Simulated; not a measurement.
# C₄H₁₁ClFGaSi: single points with varied inputs

Aim: run C₄H₁₁ClFGaSi under a spread of inputs, and see what each costs and gives.

The runs use an electronic-structure code, Gaussian basis; the settings change from run to run.

## (1) The relaxed structure

The structure was relaxed beforehand with PBE0-D4 in a triple-zeta def2 set.

SMILES `C[Si](C)(C)[CH2][Ga]([F])[Cl]`, 19 atoms, charge 0, spin multiplicity 1.

Atoms are counted from 1 here; the program's logs count them from 0.

Bond lengths: C1–Si2 1.871 Å, C1–H9 1.094 Å, C1–H10 1.093 Å, C1–H11 1.093 Å, Si2–C3 1.876 Å, Si2–C4 1.870 Å, Si2–C5 1.889 Å, C3–H12 1.096 Å, C3–H13 1.094 Å, C3–H14 1.093 Å, C4–H15 1.093 Å, C4–H16 1.093 Å, C4–H17 1.093 Å, C5–Ga6 1.931 Å, C5–H18 1.093 Å, C5–H19 1.094 Å, Ga6–F7 1.752 Å, Ga6–Cl8 2.138 Å. Angles: Si2–C1–H9 110.9°, Si2–C1–H10 111.1°, Si2–C1–H11 111.2°, H9–C1–H10 107.8°, H9–C1–H11 107.8°, H10–C1–H11 107.9°, C1–Si2–C3 110.0°, C1–Si2–C4 110.6°, C1–Si2–C5 109.2°, C3–Si2–C4 109.9°, C3–Si2–C5 108.5°, C4–Si2–C5 108.6°, Si2–C3–H12 111.9°, Si2–C3–H13 111.6°, Si2–C3–H14 110.9°, H12–C3–H13 107.8°, H12–C3–H14 106.8°, H13–C3–H14 107.6° and more.

## (2) B3LYP/def2-TZVP

This run has multiplicity 3, density fitting with cc-pVTZ-jkfit, D4 dispersion, high accuracy.

Input file in.yaml:

```yaml
crystal:
  periodic: [false, false, false]
  atoms:
    - {symbol: C, position_ang: [-0.452815, -2.263855, -0.111064]}
    - {symbol: Si, position_ang: [-0.031546, -0.459796, 0.152186]}
    - {symbol: C, position_ang: [1.794742, -0.174372, -0.167078]}
    - {symbol: C, position_ang: [-0.464459, 0.070834, 1.892055]}
    - {symbol: C, position_ang: [-1.023783, 0.591908, -1.062677]}
    - {symbol: Ga, position_ang: [-0.287764, 2.371301, -1.205632]}
    - {symbol: F, position_ang: [0.603202, 2.906207, -2.615750]}
    - {symbol: Cl, position_ang: [-0.337290, 3.875366, 0.313220]}
    - {symbol: H, position_ang: [0.093423, -2.898033, 0.592680]}
    - {symbol: H, position_ang: [-1.520882, -2.444091, 0.036015]}
    - {symbol: H, position_ang: [-0.194110, -2.587030, -1.122762]}
    - {symbol: H, position_ang: [2.095337, 0.852394, 0.068952]}
    - {symbol: H, position_ang: [2.056418, -0.367211, -1.211164]}
    - {symbol: H, position_ang: [2.406734, -0.833305, 0.454822]}
    - {symbol: H, position_ang: [-1.522727, -0.102244, 2.105361]}
    - {symbol: H, position_ang: [-0.263071, 1.134214, 2.047720]}
    - {symbol: H, position_ang: [0.119025, -0.491162, 2.626264]}
    - {symbol: H, position_ang: [-1.007741, 0.152837, -2.063937]}
    - {symbol: H, position_ang: [-2.062692, 0.666038, -0.729192]}
basis:
  gaussian: {orbitals: def2-TZVP, fitting: {mean_field: cc-pVTZ-jkfit}}
magnetization: {spin_polarized: true, initial_magnetization: 2}
hamiltonian: {xc: {name: B3LYP}, dispersion: d4}
accuracy: high
output: {forces: true}
```

On the command line:

```console
$ dft run in.yaml --threads 4 --pin off --events-out ev --progress --plain --max-ram 66560MiB --backend cuda --devices 0, --max-vram 37GiB
```

Standard output (excerpt; [...] marks lines left out):

```text
Functional definition: B3LYP
  name "B3LYP"
  cite "Stephens, Devlin, Chabalowski & Frisch, J. Phys. Chem. 98, 11623 (1994) doi:10.1021/j100096a001"
  cite "Becke, Phys. Rev. A 38, 3098 (1988) doi:10.1103/PhysRevA.38.3098"
  cite "Lee, Yang & Parr, Phys. Rev. B 37, 785 (1988) doi:10.1103/PhysRevB.37.785"
  cite "Vosko, Wilk & Nusair, Can. J. Phys. 58, 1200 (1980) doi:10.1139/p80-159"
[...]
1174 factors; integrals over basis functions are off by at most 8.4e-1 eV
[...]
mean field -79827.49116566 eV, -2933.6061913212 hartree, gradient 3.3e-8 eV, S^2 2.007235; 8 other end points of the search recorded, 0 dependent functions left out
[...]
reference -79827.49122400 eV, -2933.6061934652 hartree; 54, 52 occupied and 289, 291 virtual orbitals, 1174 factors
Total energy: -79828.38137782 eV, -2933.6389060147 hartree
Atom 0 at    -0.452815    -2.263855    -0.111064 Å, force    -0.426260    -0.451918    -0.467553 eV/Å
Atom 1 at    -0.031546    -0.459796     0.152186 Å, force     0.855679     0.419719     0.781688 eV/Å
Atom 2 at     1.794742    -0.174372    -0.167078 Å, force     0.056914    -0.041833    -0.030979 eV/Å
Atom 3 at    -0.464459     0.070834     1.892055 Å, force    -0.111698     0.028145    -0.041981 eV/Å
Atom 4 at    -1.023783     0.591908    -1.062677 Å, force    -1.203454    -4.611070     0.639306 eV/Å
Atom 5 at    -0.287764     2.371301    -1.205632 Å, force    -1.324800     2.745945    -1.734038 eV/Å
Atom 6 at     0.603202     2.906207    -2.615750 Å, force     1.505190    -0.290790    -1.168387 eV/Å
Atom 7 at    -0.337290     3.875366     0.313220 Å, force     0.359288     1.131840     2.245765 eV/Å
Atom 8 at     0.093423    -2.898033     0.592680 Å, force     0.140405     0.153631     0.130607 eV/Å
Atom 9 at    -1.520882    -2.444091     0.036015 Å, force     0.061157     0.029808    -0.016645 eV/Å
Atom 10 at    -0.194110    -2.587030    -1.122762 Å, force    -0.020792     0.027325     0.051429 eV/Å
Atom 11 at     2.095337     0.852394     0.068952 Å, force    -0.032109    -0.046828    -0.025024 eV/Å
Atom 12 at     2.056418    -0.367211    -1.211164 Å, force     0.010483     0.022320     0.036702 eV/Å
Atom 13 at     2.406734    -0.833305     0.454822 Å, force    -0.020686     0.002328    -0.010420 eV/Å
Atom 14 at    -1.522727    -0.102244     2.105361 Å, force     0.033076     0.021060     0.017406 eV/Å
Atom 15 at    -0.263071     1.134214     2.047720 Å, force    -0.002206    -0.034043     0.005650 eV/Å
Atom 16 at     0.119025    -0.491162     2.626264 Å, force     0.013659     0.002760    -0.024279 eV/Å
Atom 17 at    -1.007741     0.152837    -2.063937 Å, force    -0.001064     0.452058    -0.201998 eV/Å
Atom 18 at    -2.062692     0.666038    -0.729192 Å, force     0.107219     0.439544    -0.187249 eV/Å
Dipole moment:    -0.018636    -1.356931     0.563579 e Å
```

Run time: 16 s. Hardware: 1 × H100 (card shared with other runs) with 4 threads of AMD EPYC 7R13, shared host.

Largest force 4.808 eV/Å, dipole 7.06 D, ⟨S²⟩ 2.007.

## (3) wB97X-V/def2-mTZVPP

in.yaml: that of step 2 with these lines changed.

```diff
@@ -23,6 +23,4 @@
 basis:
-  gaussian: {orbitals: def2-TZVP, fitting: {mean_field: cc-pVTZ-jkfit}}
-magnetization: {spin_polarized: true, initial_magnetization: 2}
-hamiltonian: {xc: {name: B3LYP}, dispersion: d4}
-accuracy: high
+  gaussian: {orbitals: def2-mTZVPP}
+hamiltonian: {xc: {name: wB97X-V}}
 output: {forces: true}
```

On the command line:

```console
$ dft run in.yaml --threads 4 --pin off --events-out ev --progress --plain --max-ram 66560MiB --backend cpu
```

Standard output (excerpt; [...] marks lines left out):

```text
Functional definition: wB97X-V
  name "wB97X-V"
  cite "Mardirossian & Head-Gordon, Phys. Chem. Chem. Phys. 16, 9904 (2014) doi:10.1039/C3CP54374A"
  cite "Becke, J. Chem. Phys. 107, 8554 (1997) doi:10.1063/1.475007"
  cite "Vydrov & Van Voorhis, J. Chem. Phys. 133, 244103 (2010) doi:10.1063/1.3521275"
[...]
      + integral(e_c_pw_opposite_spin*poly(b97_u_opposite, cos0, cos1)) + vv10(b, c)
2264 factors; integrals over basis functions are off by at most 1.3e-3 eV
579 factors; integrals over basis functions are off by at most 6.2e-6 eV
[...]
mean field -79820.37358936 eV, -2933.3446252164 hartree, gradient 5.4e-5 eV, S^2 0.000000; 0 other end points of the search recorded, 0 dependent functions left out
[...]
reference -79820.37358691 eV, -2933.3446251266 hartree; 53, 53 occupied and 192, 192 virtual orbitals, 2264 factors
Total energy: -79820.37358691 eV, -2933.3446251266 hartree
[...]
Atom 9 at    -1.520882    -2.444091     0.036015 Å, force    -0.082145    -0.026936     0.008149 eV/Å
Atom 10 at    -0.194110    -2.587030    -1.122762 Å, force     0.016560    -0.037386    -0.076446 eV/Å
Atom 11 at     2.095337     0.852394     0.068952 Å, force     0.041632     0.088718     0.019293 eV/Å
Atom 12 at     2.056418    -0.367211    -1.211164 Å, force     0.032348    -0.013849    -0.087106 eV/Å
Atom 13 at     2.406734    -0.833305     0.454822 Å, force     0.059097    -0.044275     0.039503 eV/Å
Atom 14 at    -1.522727    -0.102244     2.105361 Å, force    -0.083452    -0.008752     0.029187 eV/Å
Atom 15 at    -0.263071     1.134214     2.047720 Å, force     0.014780     0.090670     0.029083 eV/Å
Atom 16 at     0.119025    -0.491162     2.626264 Å, force     0.039815    -0.034679     0.069707 eV/Å
Atom 17 at    -1.007741     0.152837    -2.063937 Å, force    -0.017740    -0.056280    -0.074122 eV/Å
Atom 18 at    -2.062692     0.666038    -0.729192 Å, force    -0.093971    -0.020082     0.016690 eV/Å
Dipole moment:    -0.264186    -0.715858     0.169517 e Å
```

Run time: 17 s. Hardware: 4 threads of AMD EPYC 7R13, shared host.

Largest force 0.172 eV/Å, dipole 3.75 D.

## (4) wB97X-V/aug-cc-pVTZ

Options: the search for lower states set to full.

in.yaml: that of step 3 with these lines changed.

```diff
@@ -23,4 +23,4 @@
 basis:
-  gaussian: {orbitals: def2-mTZVPP}
+  gaussian: {orbitals: aug-cc-pVTZ}
 hamiltonian: {xc: {name: wB97X-V}}
-output: {forces: true}
+scf: {lower_state_search: full}
```

On the command line:

```console
$ dft run in.yaml --threads 4 --pin off --events-out ev --progress --plain --max-ram 66560MiB --backend cuda --devices 0, --max-vram 37GiB
```

Standard output (excerpt; [...] marks lines left out):

```text
Functional definition: wB97X-V
  name "wB97X-V"
  cite "Mardirossian & Head-Gordon, Phys. Chem. Chem. Phys. 16, 9904 (2014) doi:10.1039/C3CP54374A"
  cite "Becke, J. Chem. Phys. 107, 8554 (1997) doi:10.1063/1.475007"
  cite "Vydrov & Van Voorhis, J. Chem. Phys. 133, 244103 (2010) doi:10.1063/1.3521275"
[...]
      + integral(e_c_pw_opposite_spin*poly(b97_u_opposite, cos0, cos1)) + vv10(b, c)
2876 factors; their error is unknown
994 factors; integrals over basis functions are off by at most 1.6e-5 eV
[...]
mean field -79822.06573907 eV, -2933.4068105713 hartree, gradient 7.9e-5 eV, S^2 0.000000; 0 other end points of the search recorded, 0 dependent functions left out
reference -79822.06573491 eV, -2933.4068104184 hartree; 53, 53 occupied and 589, 589 virtual orbitals, 2876 factors
Total energy: -79822.06573491 eV, -2933.4068104184 hartree
```

Run time: 9.5 s. Hardware: 1 × H100 (card shared with other runs) with 4 threads of AMD EPYC 7R13, shared host.

## (5) RPBE/def2-SVPD

Options: atoms shaken by 0.03 Å.

Input file in.yaml:

```yaml
crystal:
  periodic: [false, false, false]
  atoms:
    - {symbol: C, position_ang: [-0.509581, -2.221758, -0.144471]}
    - {symbol: Si, position_ang: [-0.066798, -0.405614, 0.134861]}
    - {symbol: C, position_ang: [1.808166, -0.217540, -0.163682]}
    - {symbol: C, position_ang: [-0.410347, 0.089193, 1.874111]}
    - {symbol: C, position_ang: [-1.044743, 0.577448, -1.045740]}
    - {symbol: Ga, position_ang: [-0.346057, 2.341321, -1.179396]}
    - {symbol: F, position_ang: [0.614825, 2.890179, -2.611106]}
    - {symbol: Cl, position_ang: [-0.340049, 3.856388, 0.290521]}
    - {symbol: H, position_ang: [0.107964, -2.895982, 0.604335]}
    - {symbol: H, position_ang: [-1.564047, -2.478711, 0.052452]}
    - {symbol: H, position_ang: [-0.230470, -2.545079, -1.115427]}
    - {symbol: H, position_ang: [2.098561, 0.813764, 0.088584]}
    - {symbol: H, position_ang: [2.038479, -0.333067, -1.174102]}
    - {symbol: H, position_ang: [2.418689, -0.818615, 0.456163]}
    - {symbol: H, position_ang: [-1.521807, -0.044351, 2.047727]}
    - {symbol: H, position_ang: [-0.230927, 1.109016, 2.045368]}
    - {symbol: H, position_ang: [0.100592, -0.456144, 2.683205]}
    - {symbol: H, position_ang: [-1.022634, 0.115534, -2.052045]}
    - {symbol: H, position_ang: [-2.034070, 0.687691, -0.737477]}
basis:
  gaussian: {orbitals: def2-SVPD}
hamiltonian: {xc: {name: RPBE}}
```

Launched as before.

Standard output:

```text
Functional definition: RPBE
  name "RPBE"
  cite "Hammer, Hansen & Nørskov, Phys. Rev. B 59, 7413 (1999) doi:10.1103/PhysRevB.59.7413"
  cite "Perdew, Burke & Ernzerhof, Phys. Rev. Lett. 77, 3865 (1996) doi:10.1103/PhysRevLett.77.3865"
  parameter kappa = 0.804
  parameter beta = 0.06672455060314922
  exchange = rpbe_x(kappa = kappa, mu = beta*pi^2/3)
  correlation = pbe_c(beta = beta)
2484 factors; their error is unknown
mean field evaluation 1: about -79777.6987 eV, gradient 1.1e2 eV
mean field evaluation 2: about -79715.5487 eV, gradient 1.9e2 eV
mean field evaluation 4: about -79804.1213 eV, gradient 1.5e1 eV
mean field evaluation 8: about -79804.5548 eV, gradient 1.5e-1 eV
mean field evaluation 16: about -79804.4511 eV, gradient 3.9e-4 eV
mean field -79804.45110248 eV, -2932.7594846162 hartree, gradient 1.7e-5 eV, S^2 0.000000; 0 other end points of the search recorded, 0 dependent functions left out
reference -79804.45117115 eV, -2932.7594871400 hartree; 53, 53 occupied and 227, 227 virtual orbitals, 2484 factors
Total energy: -79804.45117115 eV, -2932.7594871400 hartree
```

Wall time 6 s (1 × H100 (card shared with other runs) with 4 threads of AMD EPYC 7R13, shared host).

## (6) LC-wPBE/def2-TZVPP

Input file in.yaml:

```yaml
crystal:
  periodic: [false, false, false]
  atoms:
    - {symbol: C, position_ang: [-0.452815, -2.263855, -0.111064]}
    - {symbol: Si, position_ang: [-0.031546, -0.459796, 0.152186]}
    - {symbol: C, position_ang: [1.794742, -0.174372, -0.167078]}
    - {symbol: C, position_ang: [-0.464459, 0.070834, 1.892055]}
    - {symbol: C, position_ang: [-1.023783, 0.591908, -1.062677]}
    - {symbol: Ga, position_ang: [-0.287764, 2.371301, -1.205632]}
    - {symbol: F, position_ang: [0.603202, 2.906207, -2.615750]}
    - {symbol: Cl, position_ang: [-0.337290, 3.875366, 0.313220]}
    - {symbol: H, position_ang: [0.093423, -2.898033, 0.592680]}
    - {symbol: H, position_ang: [-1.520882, -2.444091, 0.036015]}
    - {symbol: H, position_ang: [-0.194110, -2.587030, -1.122762]}
    - {symbol: H, position_ang: [2.095337, 0.852394, 0.068952]}
    - {symbol: H, position_ang: [2.056418, -0.367211, -1.211164]}
    - {symbol: H, position_ang: [2.406734, -0.833305, 0.454822]}
    - {symbol: H, position_ang: [-1.522727, -0.102244, 2.105361]}
    - {symbol: H, position_ang: [-0.263071, 1.134214, 2.047720]}
    - {symbol: H, position_ang: [0.119025, -0.491162, 2.626264]}
    - {symbol: H, position_ang: [-1.007741, 0.152837, -2.063937]}
    - {symbol: H, position_ang: [-2.062692, 0.666038, -0.729192]}
basis:
  gaussian: {orbitals: def2-TZVPP}
hamiltonian: {xc: {name: LC-wPBE}}
```

The command is unchanged.

Standard output (excerpt; [...] marks lines left out):

```text
Functional definition: LC-wPBE
  name "LC-wPBE"
  cite "Vydrov & Scuseria, J. Chem. Phys. 125, 234109 (2006) doi:10.1063/1.2409292"
  cite "Heyd & Scuseria, J. Chem. Phys. 120, 7274 (2004) doi:10.1063/1.1668634"
  cite "Ernzerhof & Perdew, J. Chem. Phys. 109, 3313 (1998) doi:10.1063/1.476928"
  cite "Perdew, Burke & Ernzerhof, Phys. Rev. Lett. 77, 3865 (1996) doi:10.1103/PhysRevLett.77.3865"
  parent pbe
[...]
2475 factors; their error is unknown
753 factors; integrals over basis functions are off by at most 2.3e-5 eV
[...]
mean field -79814.26000410 eV, -2933.1199551022 hartree, gradient 5.0e-5 eV, S^2 0.000000; 0 other end points of the search recorded, 0 dependent functions left out
reference -79814.26000411 eV, -2933.1199551025 hartree; 53, 53 occupied and 388, 388 virtual orbitals, 2475 factors
Total energy: -79814.26000411 eV, -2933.1199551025 hartree
```

It took 7.5 s on 1 × H100 (card shared with other runs) with 4 threads of AMD EPYC 7R13, shared host.

## (7) PBE-QIDH/ANO-RCC-VTZP

Options: unrestricted orbitals, a point charge of 1.00 e beside it.

in.yaml: that of step 6 with these lines changed.

```diff
@@ -23,3 +23,5 @@
 basis:
-  gaussian: {orbitals: def2-TZVPP}
-hamiltonian: {xc: {name: LC-wPBE}}
+  gaussian: {orbitals: ANO-RCC-VTZP, point_charges: [{charge: 1.00, position_ang: [6.046, 0.480, -0.213]}]}
+magnetization: {spin_polarized: true, initial_magnetization: 0}
+hamiltonian: {xc: {name: PBE-QIDH}}
+output: {forces: true}
```

Same command.

Standard output (excerpt; [...] marks lines left out):

```text
Functional definition: PBE-QIDH
  name "PBE-QIDH"
  cite "Brémond, Sancho-García, Pérez-Jiménez & Adamo, J. Chem. Phys. 141, 031101 (2014) doi:10.1063/1.4890314"
  cite "Perdew, Burke & Ernzerhof, Phys. Rev. Lett. 77, 3865 (1996) doi:10.1103/PhysRevLett.77.3865"
[...]
2417 factors; integrals over basis functions are off by at most 1.1e-3 eV
[...]
mean field -80355.05293859 eV, -2952.9937288819 hartree, gradient 4.0e-6 eV, S^2 0.000000; 0 other end points of the search recorded, 0 dependent functions left out
24 core orbitals not correlated: weight in the atoms' cores, before any rotation towards them, 1.000 or more for the frozen orbitals, at most 0.000 for the correlated occupied ones
reference -80355.05296684 eV, -2952.9937299202 hartree; 29, 29 occupied and 362, 362 virtual orbitals, 2417 factors
second order -53.49126582 eV of doubles, -0.00000000 eV of singles
[...]
Atom 9 at    -1.520882    -2.444091     0.036015 Å, force     0.199077     0.071670    -0.020061 eV/Å
Atom 10 at    -0.194110    -2.587030    -1.122762 Å, force    -0.064194     0.034183     0.156720 eV/Å
Atom 11 at     2.095337     0.852394     0.068952 Å, force    -0.140363    -0.067896    -0.016680 eV/Å
Atom 12 at     2.056418    -0.367211    -1.211164 Å, force    -0.109342     0.007005     0.100946 eV/Å
Atom 13 at     2.406734    -0.833305     0.454822 Å, force    -0.145780    -0.008897    -0.014628 eV/Å
Atom 14 at    -1.522727    -0.102244     2.105361 Å, force     0.199046     0.015221    -0.072451 eV/Å
Atom 15 at    -0.263071     1.134214     2.047720 Å, force    -0.054167    -0.155451    -0.013514 eV/Å
Atom 16 at     0.119025    -0.491162     2.626264 Å, force    -0.116028     0.081058    -0.090526 eV/Å
Atom 17 at    -1.007741     0.152837    -2.063937 Å, force    -0.013624     0.080556     0.142973 eV/Å
Atom 18 at    -2.062692     0.666038    -0.729192 Å, force     0.188609     0.009510    -0.023998 eV/Å
Dipole moment:    -0.660546    -0.752951     0.223537 e Å
```

Run time: 38 s. Hardware: 1 × H100 (card shared with other runs) with 4 threads of AMD EPYC 7R13, shared host; peak host memory 4.4 GiB.

Largest force 0.731 eV/Å, dipole 4.93 D, ⟨S²⟩ 0.000.

## (8) wB97X/def2-SVP

This run has charge +1, multiplicity 2, atoms shaken by 0.15 Å.

Input file in.yaml:

```yaml
crystal:
  periodic: [false, false, false]
  atoms:
    - {symbol: C, position_ang: [-0.542705, -2.351746, 0.114325]}
    - {symbol: Si, position_ang: [-0.115031, -0.637968, 0.224494]}
    - {symbol: C, position_ang: [2.037611, -0.065528, -0.293053]}
    - {symbol: C, position_ang: [-0.625102, 0.218419, 2.031870]}
    - {symbol: C, position_ang: [-1.038286, 0.665164, -0.960604]}
    - {symbol: Ga, position_ang: [-0.484641, 2.172954, -1.176797]}
    - {symbol: F, position_ang: [0.650948, 3.106233, -2.693572]}
    - {symbol: Cl, position_ang: [-0.292073, 3.980856, 0.172396]}
    - {symbol: H, position_ang: [0.046283, -3.101199, 0.493370]}
    - {symbol: H, position_ang: [-1.632715, -2.335127, -0.038265]}
    - {symbol: H, position_ang: [-0.063995, -2.424715, -1.293910]}
    - {symbol: H, position_ang: [2.199515, 0.718427, 0.148080]}
    - {symbol: H, position_ang: [2.077581, -0.377522, -1.171318]}
    - {symbol: H, position_ang: [2.741128, -0.883676, 0.512837]}
    - {symbol: H, position_ang: [-1.390024, -0.430061, 1.988300]}
    - {symbol: H, position_ang: [-0.301993, 0.929686, 1.925168]}
    - {symbol: H, position_ang: [-0.129934, -0.427774, 2.372695]}
    - {symbol: H, position_ang: [-1.101302, 0.190173, -2.045199]}
    - {symbol: H, position_ang: [-2.133048, 0.356106, -0.869678]}
basis:
  gaussian: {orbitals: def2-SVP}
total_charge: 1
magnetization: {spin_polarized: true, initial_magnetization: 1}
hamiltonian: {xc: {name: wB97X}}
```

On the command line:

```console
$ dft run in.yaml --threads 4 --pin off --events-out ev --progress --plain --max-ram 66560MiB --backend cpu
```

Standard output (excerpt; [...] marks lines left out):

```text
Functional definition: wB97X
  name "wB97X"
  cite "Chai & Head-Gordon, J. Chem. Phys. 128, 084106 (2008) doi:10.1063/1.2834918"
  cite "Becke, J. Chem. Phys. 107, 8554 (1997) doi:10.1063/1.475007"
[...]
  # The coefficients of nought are those of the uniform gas.
[...]
      + exact_x_lr(omega)
[...]
      + integral(e_c_pw_opposite_spin*poly(b97_u_opposite, 1, cos1, cos2, cos3, cos4))
1920 factors; integrals over basis functions are off by at most 1.3e-3 eV
545 factors; integrals over basis functions are off by at most 8.3e-6 eV
[...]
mean field -79784.07597106 eV, -2932.0107123475 hartree, gradient 2.0e-5 eV, S^2 0.785947; 2 other end points of the search recorded, 0 dependent functions left out
reference -79784.07593065 eV, -2932.0107108625 hartree; 53, 52 occupied and 140, 141 virtual orbitals, 1920 factors
Total energy: -79784.07593065 eV, -2932.0107108625 hartree
```

It took 37 s on 4 threads of AMD EPYC 7R13, shared host.

⟨S²⟩ 0.786.

[end of part 1 of 2]
